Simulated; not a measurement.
# Au, Au65 defect cell: relaxing cell and atoms and single point, part 2 of 2

The task, for Au, Au65 defect cell: 3 runs in a chain (relaxing cell and atoms and single point).

DFT PBE, scalar-relativistic, plane waves, PAW.

**4. Relaxing cell and atoms: Au65 defect cell**

It takes the final geometry of step 3: 1 atom is set at new places; Au added.

input.yaml reads:

```yaml
crystal:
  lattice:
    - [0.0, 8.316, 8.316]
    - [8.316, 0.0, 8.316]
    - [8.316, 8.316, 0.0]
  atoms:
    - { symbol: Au, position: [0.0, 0.0, -0.11] }
    - { symbol: Au, position: [0.0, 0.0, 0.25] }
    - { symbol: Au, position: [0.0, 0.0, 0.5] }
    - { symbol: Au, position: [0.0, 0.0, 0.75] }
    - { symbol: Au, position: [0.0, 0.25, 0.0] }
    - { symbol: Au, position: [0.0, 0.25, 0.25] }
    - { symbol: Au, position: [0.0, 0.25, 0.5] }
    - { symbol: Au, position: [0.0, 0.25, 0.75] }
    - { symbol: Au, position: [0.0, 0.5, 0.0] }
    - { symbol: Au, position: [0.0, 0.5, 0.25] }
    - { symbol: Au, position: [0.0, 0.5, 0.5] }
    - { symbol: Au, position: [0.0, 0.5, 0.75] }
    - { symbol: Au, position: [0.0, 0.75, 0.0] }
    - { symbol: Au, position: [0.0, 0.75, 0.25] }
    - { symbol: Au, position: [0.0, 0.75, 0.5] }
    - { symbol: Au, position: [0.0, 0.75, 0.75] }
    - { symbol: Au, position: [0.25, 0.0, 0.0] }
    - { symbol: Au, position: [0.25, 0.0, 0.25] }
    - { symbol: Au, position: [0.25, 0.0, 0.5] }
    - { symbol: Au, position: [0.25, 0.0, 0.75] }
    - { symbol: Au, position: [0.25, 0.25, 0.0] }
    - { symbol: Au, position: [0.25, 0.25, 0.25] }
    - { symbol: Au, position: [0.25, 0.25, 0.5] }
    - { symbol: Au, position: [0.25, 0.25, 0.75] }
    - { symbol: Au, position: [0.25, 0.5, 0.0] }
    - { symbol: Au, position: [0.25, 0.5, 0.25] }
    - { symbol: Au, position: [0.25, 0.5, 0.5] }
    - { symbol: Au, position: [0.25, 0.5, 0.75] }
    - { symbol: Au, position: [0.25, 0.75, 0.0] }
    - { symbol: Au, position: [0.25, 0.75, 0.25] }
    - { symbol: Au, position: [0.25, 0.75, 0.5] }
    - { symbol: Au, position: [0.25, 0.75, 0.75] }
    - { symbol: Au, position: [0.5, 0.0, 0.0] }
    - { symbol: Au, position: [0.5, 0.0, 0.25] }
    - { symbol: Au, position: [0.5, 0.0, 0.5] }
    - { symbol: Au, position: [0.5, 0.0, 0.75] }
    - { symbol: Au, position: [0.5, 0.25, 0.0] }
    - { symbol: Au, position: [0.5, 0.25, 0.25] }
    - { symbol: Au, position: [0.5, 0.25, 0.5] }
    - { symbol: Au, position: [0.5, 0.25, 0.75] }
    - { symbol: Au, position: [0.5, 0.5, 0.0] }
    - { symbol: Au, position: [0.5, 0.5, 0.25] }
    - { symbol: Au, position: [0.5, 0.5, 0.5] }
    - { symbol: Au, position: [0.5, 0.5, 0.75] }
    - { symbol: Au, position: [0.5, 0.75, 0.0] }
    - { symbol: Au, position: [0.5, 0.75, 0.25] }
    - { symbol: Au, position: [0.5, 0.75, 0.5] }
    - { symbol: Au, position: [0.5, 0.75, 0.75] }
    - { symbol: Au, position: [0.75, 0.0, 0.0] }
    - { symbol: Au, position: [0.75, 0.0, 0.25] }
    - { symbol: Au, position: [0.75, 0.0, 0.5] }
    - { symbol: Au, position: [0.75, 0.0, 0.75] }
    - { symbol: Au, position: [0.75, 0.25, 0.0] }
    - { symbol: Au, position: [0.75, 0.25, 0.25] }
    - { symbol: Au, position: [0.75, 0.25, 0.5] }
    - { symbol: Au, position: [0.75, 0.25, 0.75] }
    - { symbol: Au, position: [0.75, 0.5, 0.0] }
    - { symbol: Au, position: [0.75, 0.5, 0.25] }
    - { symbol: Au, position: [0.75, 0.5, 0.5] }
    - { symbol: Au, position: [0.75, 0.5, 0.75] }
    - { symbol: Au, position: [0.75, 0.75, 0.0] }
    - { symbol: Au, position: [0.75, 0.75, 0.25] }
    - { symbol: Au, position: [0.75, 0.75, 0.5] }
    - { symbol: Au, position: [0.75, 0.75, 0.75] }
    - { symbol: Au, position: [0.0, 0.0, 0.11] }
scf:
  occupations: { method: methfessel_paxton, width: 0.1 }
output:
  forces: true
  stress: false
  eigenvalues: true
hamiltonian:
  xc: pbe
kpoints:
  mp_grid: { grid: [4, 4, 4] }
relax:
  f_tol: 0.02
  adjacent_minimum: "off"
  escape_saddle: false
  cell: { stress_tol: 0.05 }
```

Started as:

```bash
$ dft run input.yaml --threads 8 --pin off --max-ram 24576MiB --backend cpu --events-out ev --progress --plain --runs-dir out
```

Log:

```text
Warning: RAYON_NUM_THREADS=8 ignored (pool sized by the plan → 8); use --threads N
Engine: dft, x86_64-unknown-linux-gnu
Pseudopotentials: kind: paw
Pseudopotential: Au, paw, valence charge 19, recommended cutoff 420 eV (normal), Au.paw
Functional definition: PBE
  parameter kappa = 0.804
  parameter beta = 0.06672455060314922
  exchange = pbe_x(kappa = kappa, mu = beta*pi^2/3)
  correlation = pbe_c(beta = beta)
Crystal: 65 atoms, lattice volume = 1150.200 Å³
Basis set: ecut = 420 eV, 22419 PW (Γ), exchange–correlation on 160×160×160 points (8 copies of the dense FFT grid, shifted against one another)
Bands: 741, of which v1, the nominal top of the filled ones, is band 618 counted from 1 (617 counted from 0)
Symmetry: 8 space group operations
Space group: Immm (ITA 71), of the structure as read, at distance tolerance 1.0e-4 Å
k-points: 18 of 64
Non-local potential: Au, projectors of the file, l = 0: 3, l = 1: 2, l = 2: 2, l = 3: 1
PAW form: soft (Blöchl's): semilocal exchange-correlation on the pseudo side does not see the compensation charge
PAW one-centre angular grid: Au, 590 points (default); XC on 64 Gauss nodes
Initial density: superposition of atomic densities (neutral atoms: chi_scale 0, normalization atom), corrected by the library's trained network
Initial wavefunctions: pseudopotential atomic-orbital guess
Functional: x = pbe(κ = 0.804, μ = 0.2195149727645171), c = pbe(β = 0.06672455060314922)
SCF iter   1: F=—  HF=-854655.238609 eV  |F-HF|=—  |Δ(HF+E_count)|=         —  Δρ=9.21e-3  dr2=1.75e0  ethr=1.77e-3  ⟨swp⟩=5.1  Hψ=46480  notcnv=0  defer=949
preconditioner: auto → Kerker (q_TF=auto, 2.761 Å⁻¹)  [metal: Δε(μ)=0.014 eV  Ē_g=10.220 eV  σ=0.100 eV  W_gap=0.12  n_scr=410 (ndim 8)  ℏωp=29.3 eV  f_vac=0.000  D(μ)=18.99/eV (n_scr^D=112)]
SCF iter   2: F=—  HF=-854655.032194 eV  |F-HF|=—  |Δ(HF+E_count)|=   2.06e-1  S|Δr|=    0.00e0  Δρ=4.79e-3  dr2=4.52e-1  ethr=1.42e-4  ⟨swp⟩=2.0  Hψ=19649  notcnv=0  defer=1386
SCF iter   3: F=—  HF=-854654.955631 eV  |F-HF|=—  |Δ(HF+E_count)|=   7.66e-2  S|Δr|=    0.00e0  Δρ=1.27e-3  dr2=1.01e-1  ethr=3.66e-5  ⟨swp⟩=2.0  Hψ=22449  notcnv=0  defer=1386
SCF iter   4: F=—  HF=-854654.946663 eV  |F-HF|=—  |Δ(HF+E_count)|=   8.97e-3  S|Δr|=    0.00e0  Δρ=5.23e-4  dr2=1.54e-2  ethr=8.17e-6  ⟨swp⟩=2.0  Hψ=17771  notcnv=0  defer=1386
SCF iter   5: F=—  HF=-854654.944601 eV  |F-HF|=—  |Δ(HF+E_count)|=   2.06e-3  S|Δr|=    0.00e0  Δρ=1.94e-4  dr2=1.68e-3  ethr=1.24e-6  ⟨swp⟩=2.0  Hψ=17750  notcnv=0  defer=1386
SCF iter   6: F=—  HF=-854654.944362 eV  |F-HF|=—  |Δ(HF+E_count)|=   2.39e-4  S|Δr|=    0.00e0  Δρ=7.36e-5  dr2=2.15e-4  ethr=1.36e-7  ⟨swp⟩=2.0  Hψ=22231  notcnv=0  defer=1386
SCF iter   7: F=—  HF=-854654.944237 eV  |F-HF|=—  |Δ(HF+E_count)|=   1.25e-4  S|Δr|=    0.00e0  Δρ=2.00e-5  dr2=1.08e-5  ethr=1.74e-8  ⟨swp⟩=2.0  Hψ=17755  notcnv=0  defer=1386
SCF iter   8: F=—  HF=-854654.946539 eV  |F-HF|=—  |Δ(HF+E_count)|=   2.30e-3  S|Δr|=    0.00e0  Δρ=6.74e-6  dr2=1.18e-6  ethr=8.74e-10  ⟨swp⟩=2.8  Hψ=21700  notcnv=0  defer=1547
SCF iter   9: F=—  HF=-854654.946539 eV  |F-HF|=—  |Δ(HF+E_count)|=   1.20e-7  S|Δr|=    0.00e0  Δρ=2.58e-6  dr2=1.72e-7  ethr=9.54e-11  ⟨swp⟩=2.0  Hψ=20610  notcnv=0  defer=1547
SCF iter  10: F=-854654.946539 eV  HF=-854654.946539 eV  |F-HF|=1.53e-8  |Δ(HF+E_count)|=   1.79e-8  S|Δr|=    0.00e0  Δρ=1.02e-6  dr2=2.20e-8  ethr=8.10e-12  ⟨swp⟩=11.1  Hψ=68041  notcnv=0
SCF 1 converged in 10 iterations: F = -854654.946539 eV  dr2 = 2.20e-8
relax step   1: F+E_penalty+E_count = -854654.94653908 eV  Δ(F+E_penalty+E_count) = +0.000e0 eV  max|allowed force component| = 7.182e1 eV/Å  Δτ_max = 0.0000 Å  P = +18.949 GPa  Ω = 1150.200 Å³  (10 SCF iters, dr2 threshold 1.00e-7 eV, accepted)
[... 15 lines left out ...]
[... 125 lines left out ...]
    - { symbol: Au, position: [-0.008861458874500905, 0.7344971038574113, 0.26829493851495895] }
    - { symbol: Au, position: [-0.004143919286220765, 0.7404251229144159, 0.5119677199308652] }
    - { symbol: Au, position: [-0.00414391928622071, 0.7404251229144158, 0.7517510764409399] }
    - { symbol: Au, position: [0.26550289614258893, 0.008861458874501182, -0.00606941650213097] }
    - { symbol: Au, position: [0.2595748770855844, 0.004143919286220765, 0.2482489235590601] }
    - { symbol: Au, position: [0.25957487708558435, 0.004143919286220821, 0.48803228006913485] }
    - { symbol: Au, position: [0.2655028961425891, 0.008861458874501016, 0.7317050614850409] }
    - { symbol: Au, position: [0.2568653620962262, 0.2568653620962262, -0.0003866486179094908] }
    - { symbol: Au, position: [0.25783691871646097, 0.25783691871646097, 0.24216308128353903] }
    - { symbol: Au, position: [0.2568653620962262, 0.2568653620962262, 0.4866559244254575] }
    - { symbol: Au, position: [0.25428294452137934, 0.25428294452137934, 0.7457170554786207] }
    - { symbol: Au, position: [0.25405708963904244, 0.5065052165170862, -0.003799700005340023] }
    - { symbol: Au, position: [0.2540570896390424, 0.5065052165170862, 0.2432373938492115] }
    - { symbol: Au, position: [0.2522796743973438, 0.5014483051870877, 0.49735549455403344] }
    - { symbol: Au, position: [0.25227967439734406, 0.5014483051870875, 0.7489165258615349] }
    - { symbol: Au, position: [0.23655989145348255, 0.7634401085465177, 0.0] }
    - { symbol: Au, position: [0.2450204051970351, 0.7549795948029652, 0.25060630367725756] }
    - { symbol: Au, position: [0.2500413170052338, 0.7499586829947664, 0.4999999999999999] }
    - { symbol: Au, position: [0.24502040519703527, 0.754979594802965, 0.7493936963227424] }
    - { symbol: Au, position: [0.5, 5.551115123125783e-17, -5.551115123125783e-17] }
    - { symbol: Au, position: [0.5004650663477459, -7.816592531240119e-5, 0.24980654978878336] }
    - { symbol: Au, position: [0.49999999999999994, 1.6653345369377348e-16, 0.49999999999999994] }
    - { symbol: Au, position: [0.4995349336522543, 7.816592531237343e-5, 0.7501934502112169] }
    - { symbol: Au, position: [0.5065052165170862, 0.25405708963904244, -0.003799700005340023] }
    - { symbol: Au, position: [0.5065052165170862, 0.2540570896390424, 0.2432373938492115] }
    - { symbol: Au, position: [0.5014483051870877, 0.2522796743973438, 0.49735549455403344] }
    - { symbol: Au, position: [0.5014483051870875, 0.25227967439734406, 0.7489165258615349] }
    - { symbol: Au, position: [0.5000000000000001, 0.5000000000000001, -1.1102230246251565e-16] }
    - { symbol: Au, position: [0.5000000000000001, 0.5000000000000001, 0.2508652594243127] }
    - { symbol: Au, position: [0.5000000000000001, 0.5000000000000001, 0.4999999999999999] }
    - { symbol: Au, position: [0.5000000000000001, 0.5000000000000001, 0.7491347405756871] }
    - { symbol: Au, position: [0.49349478348291376, 0.7459429103609576, 0.003799700005340134] }
    - { symbol: Au, position: [0.4985516948129122, 0.7477203256026561, 0.251083474138465] }
    - { symbol: Au, position: [0.4985516948129125, 0.7477203256026559, 0.5026445054459664] }
    - { symbol: Au, position: [0.49349478348291387, 0.7459429103609575, 0.7567626061507886] }
    - { symbol: Au, position: [0.7344971038574113, -0.00886145887450096, 0.00606941650213072] }
    - { symbol: Au, position: [0.7344971038574113, -0.008861458874500905, 0.26829493851495895] }
    - { symbol: Au, position: [0.7404251229144159, -0.004143919286220765, 0.5119677199308652] }
    - { symbol: Au, position: [0.7404251229144158, -0.00414391928622071, 0.7517510764409399] }
    - { symbol: Au, position: [0.7634401085465177, 0.23655989145348255, 0.0] }
    - { symbol: Au, position: [0.7549795948029652, 0.2450204051970351, 0.25060630367725756] }
    - { symbol: Au, position: [0.7499586829947664, 0.2500413170052338, 0.4999999999999999] }
    - { symbol: Au, position: [0.754979594802965, 0.24502040519703527, 0.7493936963227424] }
    - { symbol: Au, position: [0.7459429103609576, 0.49349478348291376, 0.003799700005340134] }
    - { symbol: Au, position: [0.7477203256026561, 0.4985516948129122, 0.251083474138465] }
    - { symbol: Au, position: [0.7477203256026559, 0.4985516948129125, 0.5026445054459664] }
    - { symbol: Au, position: [0.7459429103609575, 0.49349478348291387, 0.7567626061507886] }
    - { symbol: Au, position: [0.7431346379037739, 0.7431346379037739, 0.00038664861790982386] }
    - { symbol: Au, position: [0.7457170554786208, 0.7457170554786208, 0.25428294452137923] }
    - { symbol: Au, position: [0.7431346379037739, 0.7431346379037739, 0.5133440755745428] }
    - { symbol: Au, position: [0.7421630812835392, 0.7421630812835392, 0.7578369187164608] }
    - { symbol: Au, position: [-1.458951336092877e-19, -1.458951336092877e-19, 0.0980571962876404] }
```

Run time: 22 min. Hardware: 8 threads of AMD EPYC 9R45 (Zen 5), shared host; peak memory 17 GiB.

Step by step:

```
step  energy from step 1 (eV/cell)  largest force component (eV/Å)  pressure (GPa)  volume (Å³)
   1                        0.0000                         71.8220           18.95      1150.20
   2                      -39.1720                         14.0259            6.62      1159.20
   3                      -45.9797                          4.4070            1.53      1181.09
   4                      -47.7830                          0.0449            0.05      1191.95
   5                      -47.9208                          0.2242           -0.21      1199.77
   6                      -47.9725                          0.0754            0.17      1193.49
   7                      -47.9774                          0.0081            0.03      1196.08
   8                      -47.9834                          0.0054           -0.05      1195.73
   9                      -47.9850                          0.0029            0.00      1195.67
  10                      -48.0078                          0.0029            0.02      1195.67
  11                      -48.0088                          0.0060            0.01      1196.04
  12                      -48.0089                          0.0060            0.01      1196.04
```

Step 1 is the start. Steps 10, 12 each repeat the geometry before them on a plane-wave basis chosen anew, so the energy can jump there without any move.

|  | before | after | change |
| --- | --- | --- | --- |
| a (Å) | 11.761 | 11.844 | +0.7 % |
| b (Å) | 11.761 | 11.844 | +0.7 % |
| c (Å) | 11.761 | 12.902 | +9.7 % |
| α (°) | 60.00 | 57.00 | -5.0 % |
| β (°) | 60.00 | 57.00 | -5.0 % |
| γ (°) | 60.00 | 57.49 | -4.2 % |
| volume (Å³/atom) | 17.70 | 18.40 | +4.0 % |
| shortest distance (Å) | 1.646 | 2.530 | +53.7 % |
| space group (0.01 Å) | Immm | Immm | same |

Forces and stress were held to the start's 8 operations: a distortion of lower symmetry was not tested.

**5. The runs side by side**

The summary covers parts 1 to 2.

```
step            system    k mesh  energy (eV)  gap on the mesh (eV)    time
   2                Au  20×20×20   -13149.329                  0.00  0.57 s
   3                Au     4×4×4  -841556.982                  0.00    22 s
   4  Au65 defect cell     4×4×4  -854702.956                  0.00  22 min
```

Totals of different systems or levels have different zeros; only balanced differences at one level mean anything.

```
                           quantity                                                                      value
relaxed cell, step 2 (conventional)  a = 4.158 Å, b = 4.158 Å, c = 4.158 Å, α = 90.00°, β = 90.00°, γ = 90.00°
```

Against the measured lattice constant a of Au, 4.078 Å (298 K; quoted in “Mechanisms for carbon adsorption on Au(110)-(2*1): A work function analysis”, 2018, arxiv:1805.06931), the calculated 4.158 Å is off by +2.0 %. That is the cell relaxed with PBE, without thermal expansion or zero-point motion. The runs treat Au without spin-orbit coupling.
